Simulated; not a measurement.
## Molecular dynamics of Ag2NClO3

The input (input.yaml):

```yaml
accuracy: low
crystal:
  lattice:
    - [6.6566, 0.0, 0.0]
    - [0.0, 5.1113, 0.0]
    - [0.0, 0.0, 12.4887]
  atoms:
    - { symbol: Ag, position: [0.25081284, 0.32036395, 0.04492015] }
    - { symbol: Ag, position: [0.26655762, 0.92430492, 0.51777022] }
    - { symbol: Ag, position: [0.78478572, 0.28498185, 0.45721685] }
    - { symbol: Ag, position: [0.70563409, 0.61886961, 1.01011512] }
    - { symbol: Ag, position: [0.16425238, 0.8849586, 0.23797833] }
    - { symbol: Ag, position: [0.29771049, 0.09541802, 0.76400022] }
    - { symbol: Ag, position: [0.69917194, 0.74883987, 0.26391014] }
    - { symbol: Ag, position: [0.86382586, 0.11742203, 0.74460932] }
    - { symbol: "N", position: [0.34498472, 0.38221207, 0.33841013] }
    - { symbol: "N", position: [0.14021949, 0.64105579, 0.85374512] }
    - { symbol: "N", position: [0.8448921, 0.17916618, 0.13539609] }
    - { symbol: "N", position: [0.62950685, 0.74068868, 0.62888418] }
    - { symbol: Cl, position: [0.33787029, 0.73998733, 0.07567014] }
    - { symbol: Cl, position: [0.07125961, 0.3082101, 0.57541224] }
    - { symbol: Cl, position: [0.9434969, 0.82479344, 0.41783648] }
    - { symbol: Cl, position: [0.59218448, 0.25639057, 0.86657649] }
    - { symbol: O, position: [0.18444902, 0.3453322, 0.29765621] }
    - { symbol: O, position: [0.26549094, 0.63010925, 0.7740867] }
    - { symbol: O, position: [0.68224671, 0.16438228, 0.19172847] }
    - { symbol: O, position: [0.78801755, 0.71278991, 0.67994118] }
    - { symbol: O, position: [0.41619702, 0.60985428, 0.35591988] }
    - { symbol: O, position: [0.06027675, 0.40894321, 0.87840673] }
    - { symbol: O, position: [0.91689822, -0.0158038, 0.08226715] }
    - { symbol: O, position: [0.60078576, 0.98194501, 0.60061499] }
    - { symbol: O, position: [0.50908548, 0.57009405, 0.61553531] }
    - { symbol: O, position: [0.99069661, 0.36175287, 0.16737655] }
    - { symbol: O, position: [0.06564015, 0.83177256, 0.88457602] }
    - { symbol: O, position: [0.45705525, 0.19458502, 0.3797627] }
basis:
  ecutwfc: 420.0
kpoints:
  mp_grid: { grid: [2, 2, 1] }
hamiltonian:
  xc: pbe
scf:
  occupations: { method: fermi_dirac, width: 0.05 }
  lower_state_search: "off"
md:
  timestep: 1
  n_steps: 250
  ensemble: nvt_langevin
  temperature: 2400.0
  initial_velocities: maxwell_boltzmann
  seed: 524610
  friction: 0.02
```

Command:

```bash
$ dft run input.yaml --threads 2 --pin off --max-ram 5120MiB --backend cpu --events-out ev --progress --plain --runs-dir out
```

It goes on from the last frame of an earlier run, with new velocities.

Output, in part (step lines):

```
md step     0: t =     0.00 fs  T =  2314.3 K  F+E_penalty+E_count = -73361.83545806 eV  E_kin = 8.376048 eV  (12 SCF iters)
md step     1: t =     1.00 fs  T =  2166.8 K  F+E_penalty+E_count = -73361.49096937 eV  E_kin = 7.842291 eV  (12 SCF iters)
md step     2: t =     2.00 fs  T =  2082.0 K  F+E_penalty+E_count = -73361.15196599 eV  E_kin = 7.535376 eV  (11 SCF iters)
md step     3: t =     3.00 fs  T =  2217.7 K  F+E_penalty+E_count = -73360.84878722 eV  E_kin = 8.026417 eV  (11 SCF iters)
md step     4: t =     4.00 fs  T =  2319.2 K  F+E_penalty+E_count = -73360.54114899 eV  E_kin = 8.393815 eV  (11 SCF iters)
md step     5: t =     5.00 fs  T =  2243.4 K  F+E_penalty+E_count = -73360.25704409 eV  E_kin = 8.119632 eV  (8 SCF iters)
md step     6: t =     6.00 fs  T =  2200.4 K  F+E_penalty+E_count = -73360.03982446 eV  E_kin = 7.963892 eV  (9 SCF iters)
md step     7: t =     7.00 fs  T =  1982.1 K  F+E_penalty+E_count = -73359.91242270 eV  E_kin = 7.173896 eV  (9 SCF iters)
[... lines left out ...]
md step   250: t =   250.00 fs  T =  2574.3 K  F+E_penalty+E_count = -73357.96850615 eV  E_kin = 9.317024 eV  (11 SCF iters)
```

The steps, from the saved trajectory:

```tsv
time (fs)	T (K)	potential energy less start (eV)
0.0	2314	0.000
8.0	1897	1.914
16.0	1895	0.823
24.0	1912	0.887
32.0	1931	1.521
40.0	2468	1.897
48.0	2474	2.857
56.0	2639	1.713
64.0	2474	3.095
72.0	2340	3.641
80.0	2214	3.533
88.0	2681	2.303
96.0	2542	2.331
104.0	2442	2.565
112.0	2586	2.511
120.0	2594	3.050
128.0	2547	3.265
136.0	2206	4.599
144.0	1758	4.418
152.0	2156	4.316
160.0	2263	3.966
168.0	2071	1.908
176.0	2362	2.072
184.0	2768	1.061
192.0	2165	3.490
200.0	2333	2.660
208.0	2271	3.140
216.0	2599	2.262
224.0	2129	3.647
232.0	1748	5.190
240.0	2334	4.435
248.0	2486	3.793
```

All steps were run. A run of 0.25 ps of so small a system gives no equilibrium averages. Limits of this set-up: coarse k mesh, low accuracy level.

Mean squared displacements from the first frame to the last, about the centre of mass: Ag 0.70 Å², N 0.43 Å², Cl 0.53 Å², O 0.78 Å².

Last frame:

```xyz
28
Lattice="6.6566 0.0000 0.0000 0.0000 5.1113 0.0000 0.0000 0.0000 12.4887" Properties=species:S:1:pos:R:3
Ag 1.623 0.902 0.459
Ag 1.250 5.067 6.766
Ag 5.215 2.293 4.658
Ag 4.997 3.686 11.739
Ag 1.590 4.152 2.754
Ag 1.615 -0.029 9.637
Ag 4.092 3.426 2.356
Ag 5.393 1.230 8.633
N 2.256 1.196 4.110
N 0.867 2.646 10.637
N 5.702 1.005 1.899
N 3.874 3.514 8.001
Cl 2.457 3.316 0.330
Cl 0.711 2.327 7.225
Cl 5.799 4.560 4.644
Cl 4.276 1.563 11.034
O 1.502 1.131 2.992
O 1.744 2.571 9.855
O 4.511 0.438 1.906
O 4.277 4.068 9.031
O 2.484 2.235 4.589
O 0.247 1.820 11.271
O 6.328 0.419 1.156
O 4.040 3.871 6.826
O 3.710 2.307 8.001
O 5.839 2.092 2.443
O 0.365 3.794 10.870
O 2.713 0.196 4.482
```

Run time: 31 min on 2 threads of Arm Neoverse V2, on a shared host, peak memory 1.3 GiB.
